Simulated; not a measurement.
# GaPHS (quartet): one geometry, many settings

Aim: run GaPHS (quartet) at one geometry under a spread of methods and options, and see what each costs and gives.

Method: the settings change from run to run; program: unnamed code, Gaussian basis.

27 further runs of the same task are left out: 6 for a known fault of the program, 9 that didn't finish, 12 set aside as unsound or not needed.

## 1. The system

The geometry is a PBE0/def2-TZVP stationary point (not a proven minimum) of the parent state, kept for this charge and spin. No spin-orbit coupling is included. The filled d shell of Ga may be among the frozen orbitals whatever the setting's name suggests; the logs give the count.

4 atoms, charge 0, spin multiplicity 4.

Atoms are counted from 1 here; the program's logs count them from 0.

Bond lengths: Ga1–P2 2.458 Å, P2–S3 2.082 Å, S3–H4 1.347 Å. Angles: Ga1–P2–S3 86.7°, P2–S3–H4 99.6°.

## 2. MP2 on UHF/cc-pVDZ

Contents of in.yaml:

```yaml
crystal:
  periodic: [false, false, false]
  atoms:
    - {symbol: Ga, position_ang: [0.000000, -0.181071, 1.254308]}
    - {symbol: P, position_ang: [0.000000, 1.130788, -0.824606]}
    - {symbol: S, position_ang: [0.000000, -0.690919, -1.833298]}
    - {symbol: H, position_ang: [0.000000, -0.243652, -3.103616]}
basis:
  gaussian: {orbitals: cc-pVDZ}
magnetization: {spin_polarized: true, initial_magnetization: 3}
correlation: {method: mp2, electrons: outside_noble_gas}
accuracy: high
```

Run with:

```sh
$ dft run in.yaml --threads 1 --pin off --events-out ev --progress --plain --max-ram 2393MiB
```

Log:

```text
Functional definition: HF
  name "HF"
  cite "Fock, Z. Phys. 61, 126 (1930) doi:10.1007/BF01340294"
  parent pbe
  exchange = exact_x
  correlation = 0
1462 factors; integrals over basis functions are off by at most 4.4e-9 eV
mean field evaluation 1: about -72435.4287 eV, gradient 8.3e0 eV
mean field evaluation 2: about -72435.4663 eV, gradient 8.3e0 eV
mean field evaluation 4: about -72436.9701 eV, gradient 2.2e0 eV
mean field evaluation 8: about -72437.2608 eV, gradient 4.5e-1 eV
mean field evaluation 16: about -72437.2791 eV, gradient 1.4e-8 eV
mean field evaluation 32: about -72437.1235 eV, gradient 3.4e-1 eV
mean field evaluation 64: about -72437.1105 eV, gradient 1.4e-1 eV
mean field -72437.27910354 eV, -2662.0209073036 hartree, gradient 3.0e-8 eV, S^2 3.804302; 6 other end points of the search recorded, 0 dependent functions left out
24 core orbitals not correlated: weight in the atoms' cores, before any rotation towards them, 0.998 or more for the frozen orbitals, at most 0.001 for the correlated occupied ones
reference -72437.27910354 eV, -2662.0209073036 hartree; 9, 6 occupied and 35, 38 virtual orbitals, 1462 factors
second order -7.02793372 eV of doubles, -0.00000000 eV of singles
Total energy: -72444.30703725 eV, -2662.2791791041 hartree
```

It took 10 s on 1 thread of Arm Neoverse V1, shared host; peak memory 0.27 GiB.

From the report: ⟨S²⟩ of the determinant 3.804 (pure quartet: 3.75).

## 3. MP2 on UHF/cc-pVDZ

in.yaml: that of step 2 with these lines changed.

```diff
@@ -11,2 +11 @@
 correlation: {method: mp2, electrons: outside_noble_gas}
-accuracy: high
```

Launched as before.

Log:

```text
Functional definition: HF
  name "HF"
  cite "Fock, Z. Phys. 61, 126 (1930) doi:10.1007/BF01340294"
  parent pbe
  exchange = exact_x
  correlation = 0
754 factors; integrals over basis functions are off by at most 8.5e-4 eV
mean field evaluation 1: about -72435.4252 eV, gradient 8.3e0 eV
mean field evaluation 2: about -72435.4724 eV, gradient 8.3e0 eV
mean field evaluation 4: about -72436.9701 eV, gradient 2.2e0 eV
mean field evaluation 8: about -72437.2609 eV, gradient 4.5e-1 eV
mean field evaluation 16: about -72437.2789 eV, gradient 1.7e-6 eV
mean field evaluation 32: about -72437.1824 eV, gradient 9.0e-1 eV
mean field evaluation 64: about -72437.1106 eV, gradient 1.0e-5 eV
mean field -72437.27890500 eV, -2662.0209000076 hartree, gradient 1.9e-6 eV, S^2 3.804301; 6 other end points of the search recorded, 0 dependent functions left out
24 core orbitals not correlated: weight in the atoms' cores, before any rotation towards them, 0.998 or more for the frozen orbitals, at most 0.001 for the correlated occupied ones
reference -72437.27890500 eV, -2662.0209000076 hartree; 9, 6 occupied and 35, 38 virtual orbitals, 754 factors
second order -7.02791247 eV of doubles, -0.00000000 eV of singles
Total energy: -72444.30681747 eV, -2662.2791710270 hartree
```

Wall time 6 s (1 thread of Arm Neoverse V1, shared host).

From the report: ⟨S²⟩ of the determinant 3.804 (pure quartet: 3.75).

## 4. CCSD on UHF/cc-pVDZ

in.yaml: that of step 3 with these lines changed.

```diff
@@ -10,2 +10,2 @@
 magnetization: {spin_polarized: true, initial_magnetization: 3}
-correlation: {method: mp2, electrons: outside_noble_gas}
+correlation: {method: ccsd, electrons: valence}
```

The command is unchanged.

Log:

```text
Functional definition: HF
  name "HF"
  cite "Fock, Z. Phys. 61, 126 (1930) doi:10.1007/BF01340294"
  parent pbe
  exchange = exact_x
  correlation = 0
754 factors; integrals over basis functions are off by at most 8.5e-4 eV
mean field evaluation 1: about -72435.4252 eV, gradient 8.3e0 eV
mean field evaluation 2: about -72435.4724 eV, gradient 8.3e0 eV
mean field evaluation 4: about -72436.9701 eV, gradient 2.2e0 eV
mean field evaluation 8: about -72437.2609 eV, gradient 4.5e-1 eV
mean field evaluation 16: about -72437.2789 eV, gradient 1.7e-6 eV
mean field evaluation 32: about -72437.2789 eV, gradient 4.5e-3 eV
mean field evaluation 64: about -72437.2785 eV, gradient 6.0e-2 eV
mean field evaluation 96: about -72432.3231 eV, gradient 1.1e1 eV
mean field evaluation 128: about -72434.1850 eV, gradient 3.4e-3 eV
mean field evaluation 160: about -72433.6241 eV, gradient 9.9e-4 eV
mean field evaluation 192: about -72434.4656 eV, gradient 3.2e0 eV
mean field evaluation 224: about -72432.2537 eV, gradient 8.2e0 eV
mean field evaluation 256: about -72434.6276 eV, gradient 7.6e0 eV
mean field evaluation 288: about -72433.6241 eV, gradient 1.3e-3 eV
mean field evaluation 320: about -72434.5607 eV, gradient 1.8e0 eV
mean field evaluation 352: about -72433.0680 eV, gradient 4.9e0 eV
mean field evaluation 384: about -72433.6232 eV, gradient 4.3e-1 eV
mean field evaluation 416: about -72432.6050 eV, gradient 4.6e-2 eV
mean field evaluation 448: about -72437.2789 eV, gradient 8.1e-4 eV
mean field evaluation 480: about -72434.3202 eV, gradient 8.4e-2 eV
mean field -72437.27890500 eV, -2662.0209000076 hartree, gradient 1.9e-6 eV, S^2 3.804301; 12 other end points of the search recorded, 0 dependent functions left out
determinant -72437.27890500 eV, -2662.0209000076 hartree, with singles and doubles -72445.94217833 eV, -2662.3392694304 hartree
determinant -72437.11064454 eV, -2662.0147165498 hartree, with singles and doubles -72445.63951488 eV, -2662.3281467538 hartree
determinant -72434.59894305 eV, -2661.9224132226 hartree, with singles and doubles -72443.37316013 eV, -2662.2448597527 hartree
determinant -72434.18495286 eV, -2661.9071993636 hartree, with singles and doubles -72442.68613227 eV, -2662.2196119446 hartree
determinant -72434.09762470 eV, -2661.9039901128 hartree, with singles and doubles -72442.65205634 eV, -2662.2183596773 hartree
determinant -72433.88813241 eV, -2661.8962914131 hartree, with singles and doubles -72442.68403807 eV, -2662.2195349841 hartree
determinant -72433.78230062 eV, -2661.8924021666 hartree, with singles and doubles -72442.84064765 eV, -2662.2252902801 hartree
determinant -72437.27890500 eV, -2662.0209000076 hartree, with singles and doubles -72445.94345283 eV, -2662.3393162674 hartree
determinant -72437.11064454 eV, -2662.0147165498 hartree, with singles and doubles -72445.64058419 eV, -2662.3281860500 hartree
19 core orbitals not correlated: weight in the atoms' cores, before any rotation towards them, 1.000 or more for the frozen orbitals, at most 0.000 for the correlated occupied ones
reference -72437.27890500 eV, -2662.0209000076 hartree; 14, 11 occupied and 35, 38 virtual orbitals, 754 factors
second order -7.50069860 eV of doubles, -0.00000000 eV of singles
cycle   1  -8.66454961 eV  change   -1.8e-6 eV  update   2.3e-6
Total energy: -72445.94345461 eV, -2662.3393163327 hartree
```

Wall time 40 s (1 thread of Arm Neoverse V1, shared host).

From the report: ⟨S²⟩ of the determinant 3.804 (pure quartet: 3.75); correlation -8.6645 eV; T1 0.025; largest double amplitude 0.06.

## 5. BCCD(T) on ROHF/cc-pVDZ

in.yaml: that of step 4 with these lines changed.

```diff
@@ -9,3 +9,5 @@
   gaussian: {orbitals: cc-pVDZ}
-magnetization: {spin_polarized: true, initial_magnetization: 3}
-correlation: {method: ccsd, electrons: valence}
+magnetization: {spin_polarized: false, initial_magnetization: 3}
+correlation: {method: bccd_t, electrons: outside_noble_gas}
+accuracy: high
+output: {forces: true}
```

The command is unchanged.

Log:

```text
Functional definition: HF
  name "HF"
  cite "Fock, Z. Phys. 61, 126 (1930) doi:10.1007/BF01340294"
  parent pbe
  exchange = exact_x
  correlation = 0
1462 factors; integrals over basis functions are off by at most 4.4e-9 eV
mean field evaluation 1: about -72435.7015 eV, gradient 9.8e0 eV
mean field evaluation 2: about -72435.7362 eV, gradient 9.8e0 eV
mean field evaluation 4: about -72436.8401 eV, gradient 2.6e0 eV
mean field evaluation 8: about -72436.9441 eV, gradient 5.6e-1 eV
mean field evaluation 16: about -72436.9886 eV, gradient 7.4e-4 eV
mean field evaluation 32: about -72436.9701 eV, gradient 3.3e-1 eV
mean field evaluation 64: about -72436.7970 eV, gradient 8.1e-7 eV
mean field evaluation 96: about -72436.9485 eV, gradient 7.6e-1 eV
mean field evaluation 128: about -72436.7878 eV, gradient 7.9e-1 eV
mean field evaluation 160: about -72431.7830 eV, gradient 1.7e1 eV
mean field evaluation 192: about -72434.0984 eV, gradient 6.2e-1 eV
mean field evaluation 224: about -72434.1055 eV, gradient 2.5e-1 eV
mean field evaluation 256: about -72432.5878 eV, gradient 6.7e-2 eV
mean field evaluation 288: about -72434.4427 eV, gradient 6.8e-1 eV
mean field evaluation 320: about -72433.4960 eV, gradient 4.2e-2 eV
mean field evaluation 352: about -72431.2281 eV, gradient 1.5e1 eV
mean field -72436.98863404 eV, -2662.0102327467 hartree, gradient 2.5e-8 eV, S^2 3.750000; 13 other end points of the search recorded, 0 dependent functions left out
mean field evaluation 384: about -72437.1355 eV, gradient 1.3e0 eV
mean field evaluation 416: about -72437.1231 eV, gradient 3.4e-1 eV
determinant -72436.98863404 eV, -2662.0102327467 hartree, with singles and doubles -72445.43345336 eV, -2662.3205741325 hartree
determinant -72436.79700350 eV, -2662.0031904540 hartree, with singles and doubles -72445.13173258 eV, -2662.3094860982 hartree
determinant -72434.43085593 eV, -2661.9162361349 hartree, with singles and doubles -72442.88946858 eV, -2662.2270844161 hartree
determinant -72433.85711246 eV, -2661.8951514510 hartree, with singles and doubles -72442.17774129 eV, -2662.2009289206 hartree
determinant -72433.65731759 eV, -2661.8878091250 hartree, with singles and doubles -72442.24636532 eV, -2662.2034508072 hartree
determinant -72433.49617126 eV, -2661.8818871067 hartree, with singles and doubles -72442.38910340 eV, -2662.2086963350 hartree
determinant -72436.98863404 eV, -2662.0102327467 hartree, with singles and doubles -72445.43448641 eV, -2662.3206120965 hartree
determinant -72436.79700350 eV, -2662.0031904540 hartree, with singles and doubles -72445.13223631 eV, -2662.3095046101 hartree
24 core orbitals not correlated: weight in the atoms' cores, before any rotation towards them, 0.998 or more for the frozen orbitals, at most 0.001 for the correlated occupied ones
reference -72436.98863404 eV, -2662.0102327467 hartree; 9, 6 occupied and 35, 38 virtual orbitals, 1462 factors
second order -7.23535938 eV of doubles, -0.13365025 eV of singles
cycle   1  -8.44358889 eV  change    2.3e-3 eV  update   1.6e-2
cycle   2  -8.44495265 eV  change   -1.4e-3 eV  update   6.1e-3
cycle   3  -8.43929313 eV  change    5.7e-3 eV  update   4.1e-3
cycle   4  -8.43905338 eV  change    2.4e-4 eV  update   2.3e-3
cycle   5  -8.44089133 eV  change   -1.8e-3 eV  update   1.2e-3
cycle   6  -8.44095925 eV  change   -6.8e-5 eV  update   4.9e-4
cycle   7  -8.44091932 eV  change    4.0e-5 eV  update   2.3e-4
cycle   8  -8.44095808 eV  change   -3.9e-5 eV  update   1.1e-4
cycle   9  -8.44095462 eV  change    3.5e-6 eV  update   5.0e-5
cycle  10  -8.44095851 eV  change   -3.9e-6 eV  update   2.3e-5
cycle  11  -8.44096220 eV  change   -3.7e-6 eV  update   1.1e-5
cycle  12  -8.44095924 eV  change    3.0e-6 eV  update   5.3e-6
cycle  13  -8.44096066 eV  change   -1.4e-6 eV  update   2.3e-6
cycle  14  -8.44096121 eV  change   -5.5e-7 eV  update   1.2e-6
cycle  15  -8.44096174 eV  change   -5.3e-7 eV  update   5.1e-7
cycle  16  -8.44096187 eV  change   -1.3e-7 eV  update   2.4e-7
cycle  17  -8.44096185 eV  change    1.7e-8 eV  update   1.2e-7
cycle  18  -8.44096188 eV  change   -2.7e-8 eV  update   6.8e-8
cycle  19  -8.44096185 eV  change    2.3e-8 eV  update   4.4e-8
cycle  20  -8.44096189 eV  change   -3.7e-8 eV  update   1.0e-7
cycle  21  -8.44096189 eV  change    3.9e-9 eV  update   3.5e-8
cycle  22  -8.44096189 eV  change   -6.9e-9 eV  update   1.8e-8
cycle  23  -8.44096190 eV  change   -2.4e-9 eV  update   1.0e-8
cycle  24  -8.44096190 eV  change  -5.9e-10 eV  update   5.5e-9
cycle  25  -8.44096190 eV  change   9.3e-11 eV  update   2.6e-9
cycle  26  -8.44096190 eV  change   4.5e-10 eV  update   1.2e-9
perturbative correction -0.34447415 eV, -0.0126591913 hartree
the calculation of the forces begins
mean field evaluation 448: about -72436.9886 eV, gradient 2.5e-8 eV
Total energy: -72445.77407008 eV, -2662.3330915663 hartree
Atom 0 at     0.000000    -0.181071     1.254308 Å, force    -0.000000     0.181085     0.554890 eV/Å
Atom 1 at     0.000000     1.130788    -0.824606 Å, force     0.000000     0.538518     0.403702 eV/Å
Atom 2 at     0.000000    -0.690919    -1.833298 Å, force    -0.000000    -1.028212    -0.269849 eV/Å
Atom 3 at     0.000000    -0.243652    -3.103616 Å, force     0.000000     0.308609    -0.688743 eV/Å
Dipole moment:    -0.000000     0.026879    -0.270769 e Å
```

It took 99 s on 1 thread of Arm Neoverse V1, shared host; peak memory 0.55 GiB.

From the report: correlation -8.7854 eV; largest double amplitude 0.07.

## 6. All runs side by side

Where basis and cores are those of an earlier UCCSDT(Q)/cc-pVDZ run (-72445.8533 eV), and the state is the same kind, the miss against it is given.

| level | correlated | functions | energy (eV) | from UCCSDT(Q) (meV) | time |
| --- | --- | --- | --- | --- | --- |
| MP2 on UHF/cc-pVDZ | outside noble gas | 68 | -72444.3070 | 1546.3 | 10 s |
| MP2 on UHF/cc-pVDZ | outside noble gas | 68 | -72444.3068 | 1546.5 | 6 s |
| CCSD on UHF/cc-pVDZ | valence | 68 | -72445.9435 |  | 40 s |
| BCCD(T) on ROHF/cc-pVDZ | outside noble gas | 68 | -72445.7741 | 79.2 | 99 s |

## 7. Results

| quantity | value |
| --- | --- |
| runs | 4 |
| quickest | MP2 on UHF/cc-pVDZ, 6 s |
| slowest | BCCD(T) on ROHF/cc-pVDZ, 99 s |

Total energies in different bases, with other cores or another treatment of relativity can't be set against each other. BCCD(T) on ROHF/cc-pVDZ took 16 times as long as MP2 on UHF/cc-pVDZ; the jobs differ in more than the method. Among the correlated runs with a miss given, it spans +79 to +1546 meV.
